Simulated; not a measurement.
# MnSe (Fm-3m): the volume at zero pressure, part 2 of 3

Where does the pressure of MnSe (Fm-3m) vanish?

DFT PBE+U (U_eff = 3.9 eV on Mn 3d), scalar-relativistic, plane waves, PAW. The steps go on from the part before.

### Step 4. Volume adjusted, run 3

The COD entry's cell or inner coordinates are ideal or old and differ from later refinements, so a difference from it is no clean test against experiment.

The input, input.yaml:

```yaml
crystal:
  lattice:
    - [0.0, 2.7497159531, 2.7497159531]
    - [2.7497159531, 0.0, 2.7497159531]
    - [2.7497159531, 2.7497159531, 0.0]
  atoms:
    - { symbol: Mn, position: [0.0, 0.0, 0.0], spin: 5.02 }
    - { symbol: Se, position: [0.5, 0.5, 0.5] }
basis:
  ecutwfc: 420
  ecutrho_ratio: 4
kpoints:
  mp_grid: { grid: [10, 10, 10] }
hamiltonian:
  xc: pbe
  hubbard:
    sites:
      - { species: Mn, l: d, u_eff: 3.9, starting_ns: start.occupation_matrices }
    ns_hold: { iters: 6 }
scf:
  occupations: { method: gaussian, width: 0.05 }
  lower_state_search: "off"
output:
  forces: true
  stress: true
  eigenvalues: true
  populations: true
  hubbard: { sites: [{ species: Mn, l: d }] }
magnetization:
  spin_polarized: true
```

The open shells start from the occupation matrices of the run at the neighbouring geometry (file start.occupation_matrices).

Started as:

```
dft run input.yaml --threads 4 --pin off --max-ram 10240MiB --backend cpu --events-out ev --progress --plain --runs-dir out
```

The log of the run:

```text
Warning: RAYON_NUM_THREADS=4 ignored (pool sized by the plan → 4); use --threads N
Mn: projections on atomic orbitals take those of the free atom [Ne] 3s2 3p6 3d5 4s2, of charge +0.00 (hamiltonian.pseudopotentials.projection_atoms); the dataset's partial waves leave at most 9.0e-7 of an orbital's norm unspanned inside its sphere
Se: projections on atomic orbitals take those of the free atom [Ar] 3d10 4s2 4p4, of charge +0.00 (hamiltonian.pseudopotentials.projection_atoms); the dataset's partial waves leave at most 2.3e-6 of an orbital's norm unspanned inside its sphere
hamiltonian.hubbard.sites[].starting_ns: atoms 0 take their starting occupation matrices from start.occupation_matrices, whose run converged (SHA-256 )
Engine: dft, x86_64-unknown-linux-gnu
Pseudopotentials: kind: paw
Pseudopotential: Mn, paw, valence charge 15, recommended cutoff 420 eV (normal), Mn.paw
Pseudopotential: Se, paw, valence charge 16, recommended cutoff 420 eV (normal), Se.paw
Functional definition: PBE
  parameter kappa = 0.804
  parameter beta = 0.06672455060314922
  exchange = pbe_x(kappa = kappa, mu = beta*pi^2/3)
  correlation = pbe_c(beta = beta)
Crystal: 2 atoms, lattice volume = 41.581 Å³
Basis set: ecut = 420 eV, 869 PW (Γ), exchange–correlation on 54×54×54 points (8 copies of the dense FFT grid, shifted against one another)
Bands: 23, of which v1, the nominal top of the filled ones, is band 16 counted from 1 (15 counted from 0)
Symmetry: 48 space group operations
Space group: Fm-3m (ITA 225), of the structure as read, at distance tolerance 3.5e-5 Å
Magnetic group: BNS 225.116 (UNI 1618), of the structure as read, at distance tolerance 3.5e-5 Å
k-points: 47 of 1000
Non-local potential: Mn, projectors of the file, l = 0: 3, l = 1: 2, l = 2: 3, l = 3: 1
Non-local potential: Se, projectors of the file, l = 0: 2, l = 1: 2, l = 2: 3, l = 3: 1
PAW form: soft (Blöchl's): semilocal exchange-correlation on the pseudo side does not see the compensation charge
PAW one-centre angular grid: Mn, 590 points (default); XC on 64 Gauss nodes
PAW one-centre angular grid: Se, 590 points (default); XC on 64 Gauss nodes
Initial density: superposition of atomic densities (chi_scale 0.1, normalization cell, long waves kept (reshape's long-wave potential 0.00 eV rms))
Starting moments: Σ|m| = 5.02 μB on 1 of 2 sites
Initial wavefunctions: pseudopotential atomic-orbital guess
Functional: x = pbe(κ = 0.804, μ = 0.2195149727645171), c = pbe(β = 0.06672455060314922)
SCF iter   1: F=—  HF=-9369.276627 eV  |F-HF|=—  |Δ(HF+E_count)|=         —  Δρ=1.20e-1 (↑5.18e-2 ↓1.20e-1)  dr2=1.26e1  dr2_m=5.19e-1  M=4.367 μB ∫|m|=4.372 μB  β_m=0.30  ethr=3.10e-3  ⟨swp⟩=5.3  Hψ=8982  notcnv=0
preconditioner: auto → Kerker (q_TF=auto, 2.598 Å⁻¹)  [metal: Δε(μ)=0.019 eV  Ē_g=11.281 eV  σ=0.050 eV  W_gap=0.20  n_scr=14 (ndim 8)  ℏωp=20.8 eV  f_vac=0.000  D(μ)=3.45/eV (n_scr^D=50)]
spin=Collinear: Kerker preconditioning applied to the charge; magnetization (m = ρ↑ − ρ↓) channel mixes plain (no charge-response kernel on spin).
SCF iter   2: F=—  HF=-9367.798141 eV  |F-HF|=—  |Δ(HF+E_count)|=    1.48e0  Δρ=2.23e-2 (↑2.23e-2 ↓2.15e-2)  dr2=6.21e-1  dr2_m=5.15e-2  M=5.000 μB ∫|m|=5.006 μB  β_m=1.00  ethr=3.10e-3  ⟨swp⟩=3.0  Hψ=5329  notcnv=0  defer=165
preconditioner: auto → none  [insulator: Δε(μ)=0.202 eV  Ē_g=11.160 eV  σ=0.050 eV  W_gap=0.99  n_scr=14 (ndim 8)  ℏωp=20.8 eV  f_vac=0.000  D(μ)=0.00/eV (n_scr^D=0)  ε∞_Penn≈4.5]
SCF iter   3: F=—  HF=-9367.867426 eV  |F-HF|=—  |Δ(HF+E_count)|=   6.93e-2  Δρ=1.25e-2 (↑1.25e-2 ↓8.81e-3)  dr2=1.59e-1  dr2_m=5.24e-3  M=5.000 μB ∫|m|=5.005 μB  β_m=1.00  ethr=2.00e-3  ⟨swp⟩=2.1  Hψ=3251  notcnv=0  defer=164
SCF iter   4: F=—  HF=-9367.845052 eV  |F-HF|=—  |Δ(HF+E_count)|=   2.24e-2  Δρ=4.35e-3 (↑4.17e-3 ↓4.35e-3)  dr2=2.10e-2  dr2_m=1.09e-3  M=5.000 μB ∫|m|=5.004 μB  β_m=0.30  ethr=5.12e-4  ⟨swp⟩=3.5  Hψ=4406  notcnv=0  defer=164
Mixer restart at iter 4: flushing history
spin-set hold released at iteration 4 (site moments contracting): the magnetisation degrees of freedom join the quasi-Newton model from the next iteration; the mixer history was flushed
SCF iter   5: F=—  HF=-9367.856355 eV  |F-HF|=—  |Δ(HF+E_count)|=   1.13e-2  Δρ=1.77e-3 (↑1.45e-3 ↓1.77e-3)  dr2=1.36e-3  dr2_m=4.46e-4  M=5.000 μB ∫|m|=5.004 μB  β_m=0.53  ethr=6.76e-5  ⟨swp⟩=2.5  Hψ=3306  notcnv=0  defer=164
SCF iter   6: F=—  HF=-9367.873552 eV  |F-HF|=—  |Δ(HF+E_count)|=   1.72e-2  Δρ=3.31e-3 (↑3.31e-3 ↓1.79e-3)  dr2=8.07e-3  dr2_m=4.69e-4  M=5.000 μB ∫|m|=5.003 μB  β_m=0.47  ethr=4.39e-6  ⟨swp⟩=2.0  Hψ=3995  notcnv=0  defer=164
SCF iter   7: F=—  HF=-9367.872040 eV  |F-HF|=—  |Δ(HF+E_count)|=   1.51e-3  Δρ=3.83e-4 (↑3.83e-4 ↓1.53e-4)  dr2=1.92e-5  dr2_m=2.55e-5  M=5.000 μB ∫|m|=5.003 μB  β_m=0.47  ethr=4.39e-6  ⟨swp⟩=2.0  Hψ=3998  notcnv=0  defer=164
Mixer restart at iter 7: flushing history
SCF iter   8: F=—  HF=-9367.872115 eV  |F-HF|=—  |Δ(HF+E_count)|=         —  Δρ=1.69e-4 (↑1.69e-4 ↓1.07e-4)  dr2=7.21e-6  dr2_m=5.67e-6  M=5.000 μB ∫|m|=5.003 μB  β_m=0.47  ethr=6.18e-8  ⟨swp⟩=2.0  Hψ=3040  notcnv=0  defer=164
SCF iter   9: F=—  HF=-9367.872131 eV  |F-HF|=—  |Δ(HF+E_count)|=   1.64e-5  Δρ=6.98e-5 (↑6.98e-5 ↓6.44e-5)  dr2=2.32e-7  dr2_m=1.62e-6  M=5.000 μB ∫|m|=5.003 μB  β_m=0.66  ethr=2.33e-8  ⟨swp⟩=2.3  Hψ=2993  notcnv=0  defer=164
SCF iter  10: F=—  HF=-9367.872141 eV  |F-HF|=—  |Δ(HF+E_count)|=   9.83e-6  Δρ=6.34e-5 (↑6.34e-5 ↓5.71e-5)  dr2=4.33e-6  dr2_m=3.21e-7  M=5.000 μB ∫|m|=5.003 μB  β_m=0.55  ethr=3.23e-10  ⟨swp⟩=9.5  Hψ=11411  notcnv=0
iter 11 did not close the SCF: its close was put off for a magnetic moment that had not settled (scf_convergence_deferred on its scf_iter line)
SCF iter  11: F=-9367.872141 eV  HF=-9367.872141 eV  |F-HF|=3.81e-8  |Δ(HF+E_count)|=   6.82e-7  Δρ=1.67e-5 (↑1.67e-5 ↓1.20e-5)  dr2=1.17e-8  dr2_m=7.50e-8  M=5.000 μB ∫|m|=5.003 μB  β_m=0.76  ethr=3.23e-10  ⟨swp⟩=4.3  Hψ=9902  notcnv=0
SCF iter  12: F=-9367.872141 eV  HF=-9367.872141 eV  |F-HF|=3.87e-10  |Δ(HF+E_count)|=   5.88e-8  Δρ=1.84e-6 (↑1.84e-6 ↓1.75e-6)  dr2=5.65e-10  dr2_m=1.02e-9  M=5.000 μB ∫|m|=5.003 μB  ethr=3.77e-11  ⟨swp⟩=2.2  Hψ=6301  notcnv=0
SCF 1 converged in 12 iterations: F = -9367.872141 eV  dr2 = 5.65e-10
SCF converged after 12 iterations
Magnetization: 5.0000 μB (18.0000 up, 13.0000 down)
Absolute magnetization: 5.0001 μB (∫|ρ↑−ρ↓|, with the PAW one-centre terms)
Spin contamination: 0.0148 ħ² per cell (⟨S²⟩ above its minimum at these occupations)
Per-site moments (μB) at R_I (Å): [(4.585648243944603, 1.13425783065375), (0.07731298056683321, 1.13425783065375)]
Free energy (F): -9367.872141 eV
Harris-Foulkes:  -9367.872141 eV  (|F-HF|=3.87e-10)
Internal energy: -9367.872138 eV  (E = F + TS)
E sigma→0 (E₀):  -9367.872139 eV
Entropy (-TS):   -0.000002 eV (-0.001 meV/atom)
Fermi energy:    10.618560 eV
--- Per-component energies (eV) ---
  E_band       = -671.879394
  E_kinetic    = 416.073751
  E_local      = -4466.312745  (includes V_loc(G=0)·N_el)
  E_nonlocal   = -342.907530
  E_hartree    = 2029.854143
  E_xc         = -214.959003
  E_vxc        = -239.729643  (∫ρ·V_xc dr)
  E_hubbard    = 0.506912  (on-site DFT+U / exact-exchange correction)
  E_vhub       = -9.215365  (the Hubbard potential's part of the band-sum identity)
  E_paw        = -3218.134894  (= ΣΔE_a)
  E_vpaw       = -89.494208  (= ΣTr[D̂ρ^β])
  E_aug_tail   = -0.000632  (compensation charges beyond the density's cutoff)
  E_ewald      = -3571.992141
  E_smearing   = -0.000002  (= −TS)
  E_closure    = -0.000000  (closes the sum)
  Σ components = -9367.872141   (vs F -9367.872141, Δ=0.00e0)
--- Specified on-site occupations, and those of the state reported ---
  electrons in the specified blocks: 5.2573 specified, 5.2457 found
  site 0 (l=d) ↓: largest change of an orbital's occupation 0.0046; electrons 0.2770 specified, 0.2635 found; spectral distance 0.0070
  site 0 (l=d) ↑: largest change of an orbital's occupation 0.0006; electrons 4.9804 specified, 4.9822 found; spectral distance 0.0009
--- Forces (eV/Å), atoms counted from 1 ---
  atom   1  Mn    -0.00000000     0.00000000    -0.00000000
  atom   2  Se    -0.00000000    -0.00000000    -0.00000000
  max |Σ_I F_I| component: 2.93e-30 eV/Å
--- Stress (GPa, compression-positive) ---
        2.348889      -0.000000       0.000000
       -0.000000       2.348889       0.000000
        0.000000      -0.000000       2.348889
  P = ⅓ Tr σ = 2.3489 GPa (23.489 kbar)
--- Band table (eV; the first three rows and the last of 94) ---
  k-point 0 ↑: bands = ["-72.0442", "-40.7802", "-40.7802", "-40.7802", "-36.7532", "-36.7532", "-36.7472", "-36.7472", "-36.7472", "-3.4549", "4.7836", "4.7836", "4.7836", "4.8759", "4.8759", "9.4216", "9.4216", "9.4216", "11.4928", "18.8267", "18.8267", "18.8267", "20.1602"]
  k-point 1 ↑: bands = ["-72.0441", "-40.7806", "-40.7803", "-40.7803", "-36.7532", "-36.7532", "-36.7471", "-36.7471", "-36.7471", "-3.3674", "4.7471", "4.7759", "4.7759", "4.8457", "4.8457", "8.5652", "9.5220", "9.5220", "12.3449", "17.9075", "18.7009", "18.7009", "19.9167"]
  k-point 2 ↑: bands = ["-72.0441", "-40.7815", "-40.7805", "-40.7805", "-36.7530", "-36.7530", "-36.7471", "-36.7470", "-36.7470", "-3.1220", "4.5992", "4.6273", "4.6273", "4.9074", "4.9074", "7.3365", "9.7823", "9.7823", "13.4020", "17.1638", "17.7035", "17.7035", "20.1210"]
  k-point 46 ↓: bands = ["-67.0681", "-36.7370", "-36.7359", "-36.7310", "-36.7308", "-36.7305", "-35.8978", "-35.8970", "-35.8948", "-1.9188", "6.1842", "6.8360", "7.1512", "12.5795", "12.7856", "13.1282", "13.3130", "13.5576", "15.3983", "17.9059", "18.3409", "19.0642", "23.6966"]
Occupation matrices written to <dir>
--- Löwdin populations: 2 sites ---
  site symbol       q [e]    m [muB]
     0     Mn     13.8400     4.8041
     1     Se     17.0203     0.1476
  spilling = 0.004504 (of n_electrons = 31.000000)
--- Occupation matrices: 1 shell (run DFT+U table (all-electron-ortho-atomic); ε = 2.58e-4) ---
  Mn0 d_3D: site group Oh (m-3m)
  Mn0 d_3D up     Tr n = 4.9822  λ = 0.993 0.993 0.998 0.998 0.998  [2× z2 0.50 (Eg 1.00) Eg(1.00) | 3× xz 0.33 (T2g 1.00) T2g(1.00)]
  Mn0 d_3D dn     Tr n = 0.2635  λ = 0.021 0.021 0.021 0.100 0.100  [3× xz 0.33 (T2g 1.00) T2g(1.00) | 2× z2 0.50 (Eg 1.00) Eg(1.00)]
  specified occupation → Mn0 d_3D up: matrix, ‖Δ‖_F = 0.0009, Tr Δ = -0.0018, displaced = 0.0009, d_λ = 0.0009; orbital distance = 0.0000
  specified occupation → Mn0 d_3D dn: matrix, ‖Δ‖_F = 0.0070, Tr Δ = +0.0134, displaced = 0.0067, d_λ = 0.0070; orbital distance = 0.0000
  Tr n, λ and their labels are of the run-group-symmetrised matrices; stabiliser: 48 of 96 elements of G0×{1,Θ} (closed), max defect 2.4e-15 at τ = 5.5e-5
```

It took 10 s on 4 threads of Intel Xeon at 2.50GHz (Skylake/Cascade Lake), shared host; peak memory 0.44 GiB.

In short: volume 20.790 Å³/atom, pressure 2.35 GPa, gap on the mesh 0.21 eV, moments in the atoms' spheres Mn 4.59; Se 0.08 μB.

(Part 2 of 3 ends here.)
